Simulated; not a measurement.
# CdTe: the cost of one run

Method: DFT PBE, scalar-relativistic, plane waves, PAW.

## Step 1: The structure to begin with

The structure is hexagonal, space group P6_3mc (No. 186). The conventional cell has a = 4.633 Å, b = 4.633 Å, c = 7.602 Å, α = 90.00°, β = 90.00°, γ = 120.00°. Around Cd (site symmetry 3m) lie 4 Te at 2.84 to 2.85 Å. Te (site symmetry 3m) has 4 Cd at 2.84 to 2.85 Å in its first shell of neighbours.

Structure file:

```
Cd Te
1.0
     6.94990   -4.01253    7.60243
    -6.94990    4.01253    7.60243
    -6.94990  -12.03758   -7.60243
Cd Te
24 24
Direct
  0.83352 0.00018 0.83333
  0.33352 0.50018 0.83333
  0.50018 0.16685 0.66667
  0.00018 0.66685 0.66667
  0.16685 0.33352 0.50000
  0.66685 0.83352 0.50000
  0.83352 0.50018 0.33333
  0.33352 0.00018 0.33333
  0.50018 0.66685 0.16667
  0.00018 0.16685 0.16667
  0.16685 0.83352 0.00000
  0.66685 0.33352 0.00000
  0.25018 0.08352 0.83333
  0.75018 0.58352 0.83333
  0.91685 0.25018 0.66667
  0.41685 0.75018 0.66667
  0.58352 0.41685 0.50000
  0.08352 0.91685 0.50000
  0.25018 0.58352 0.33333
  0.75018 0.08352 0.33333
  0.91685 0.75018 0.16667
  0.41685 0.25018 0.16667
  0.58352 0.91685 0.00000
  0.08352 0.41685 0.00000
  0.02065 0.18732 0.83333
  0.52065 0.68732 0.83333
  0.68732 0.35398 0.66667
  0.18732 0.85398 0.66667
  0.35398 0.52065 0.50000
  0.85398 0.02065 0.50000
  0.02065 0.68732 0.33333
  0.52065 0.18732 0.33333
  0.68732 0.85398 0.16667
  0.18732 0.35398 0.16667
  0.35398 0.02065 0.00000
  0.85398 0.52065 0.00000
  0.43732 0.27065 0.83333
  0.93732 0.77065 0.83333
  0.10398 0.43732 0.66667
  0.60398 0.93732 0.66667
  0.77065 0.60398 0.50000
  0.27065 0.10398 0.50000
  0.43732 0.77065 0.33333
  0.93732 0.27065 0.33333
  0.10398 0.93732 0.16667
  0.60398 0.43732 0.16667
  0.77065 0.10398 0.00000
  0.27065 0.60398 0.00000
```

The runs take a perfect supercell of 48 atoms; the defect goes to fractional position (0.834, 0.000, 0.833).

## Step 2: The perfect supercell

input.yaml reads:

```yaml
crystal:
  lattice:
    - [6.949901, -4.012527, 7.602432]
    - [-6.949901, 4.012527, 7.602432]
    - [-6.949901, -12.037581, -7.602431]
  atoms:
    - { symbol: Cd, position: [0.833515, 0.000182, 0.833333] }
    - { symbol: Cd, position: [0.333515, 0.500182, 0.833333] }
    - { symbol: Cd, position: [0.500183, 0.16685, 0.666667] }
    - { symbol: Cd, position: [0.000183, 0.66685, 0.666667] }
    - { symbol: Cd, position: [0.166849, 0.333516, 0.5] }
    - { symbol: Cd, position: [0.666849, 0.833516, 0.5] }
    - { symbol: Cd, position: [0.833515, 0.500182, 0.333333] }
    - { symbol: Cd, position: [0.333515, 0.000182, 0.333333] }
    - { symbol: Cd, position: [0.500183, 0.66685, 0.166667] }
    - { symbol: Cd, position: [0.000183, 0.16685, 0.166667] }
    - { symbol: Cd, position: [0.166849, 0.833516, 0.0] }
    - { symbol: Cd, position: [0.666849, 0.333516, 0.0] }
    - { symbol: Cd, position: [0.250182, 0.083515, 0.833333] }
    - { symbol: Cd, position: [0.750182, 0.583515, 0.833333] }
    - { symbol: Cd, position: [0.91685, 0.250183, 0.666667] }
    - { symbol: Cd, position: [0.41685, 0.750183, 0.666667] }
    - { symbol: Cd, position: [0.583516, 0.416849, 0.5] }
    - { symbol: Cd, position: [0.083516, 0.916849, 0.5] }
    - { symbol: Cd, position: [0.250182, 0.583515, 0.333333] }
    - { symbol: Cd, position: [0.750182, 0.083515, 0.333333] }
    - { symbol: Cd, position: [0.91685, 0.750183, 0.166667] }
    - { symbol: Cd, position: [0.41685, 0.250183, 0.166667] }
    - { symbol: Cd, position: [0.583516, 0.916849, 0.0] }
    - { symbol: Cd, position: [0.083516, 0.416849, 0.0] }
    - { symbol: Te, position: [0.02065, 0.187317, 0.833333] }
    - { symbol: Te, position: [0.52065, 0.687317, 0.833333] }
    - { symbol: Te, position: [0.687318, 0.353985, 0.666667] }
    - { symbol: Te, position: [0.187318, 0.853985, 0.666667] }
    - { symbol: Te, position: [0.353984, 0.520651, 0.5] }
    - { symbol: Te, position: [0.853984, 0.020651, 0.5] }
    - { symbol: Te, position: [0.02065, 0.687317, 0.333333] }
    - { symbol: Te, position: [0.52065, 0.187317, 0.333333] }
    - { symbol: Te, position: [0.687318, 0.853985, 0.166667] }
    - { symbol: Te, position: [0.187318, 0.353985, 0.166667] }
    - { symbol: Te, position: [0.353984, 0.020651, 0.0] }
    - { symbol: Te, position: [0.853984, 0.520651, 0.0] }
    - { symbol: Te, position: [0.437317, 0.27065, 0.833333] }
    - { symbol: Te, position: [0.937317, 0.77065, 0.833333] }
    - { symbol: Te, position: [0.103985, 0.437318, 0.666667] }
    - { symbol: Te, position: [0.603985, 0.937318, 0.666667] }
    - { symbol: Te, position: [0.770651, 0.603984, 0.5] }
    - { symbol: Te, position: [0.270651, 0.103984, 0.5] }
    - { symbol: Te, position: [0.437317, 0.77065, 0.333333] }
    - { symbol: Te, position: [0.937317, 0.27065, 0.333333] }
    - { symbol: Te, position: [0.103985, 0.937318, 0.166667] }
    - { symbol: Te, position: [0.603985, 0.437318, 0.166667] }
    - { symbol: Te, position: [0.770651, 0.103984, 0.0] }
    - { symbol: Te, position: [0.270651, 0.603984, 0.0] }
basis:
  ecutwfc: 420
  fft_grid_basis: typed
kpoints:
  mp_grid: { grid: [1, 1, 1] }
hamiltonian:
  xc: pbe
  pseudopotentials: { kind: paw }
scf:
  occupations: { method: gaussian, width: 0.05 }
output:
  forces: true
  stress: false
  eigenvalues: true
  bader: false
  write_density: true
  volumetric_format: npy
```

Launch:

```console
$ dft run input.yaml --threads 8 --pin off --max-ram 16384MiB --backend cpu --events-out ev --progress --plain --runs-dir out
```

Q: Estimate wall time and peak memory on 8 threads of Arm Neoverse V1, shared host.

About 14 s, with a peak of 2.5 GiB.
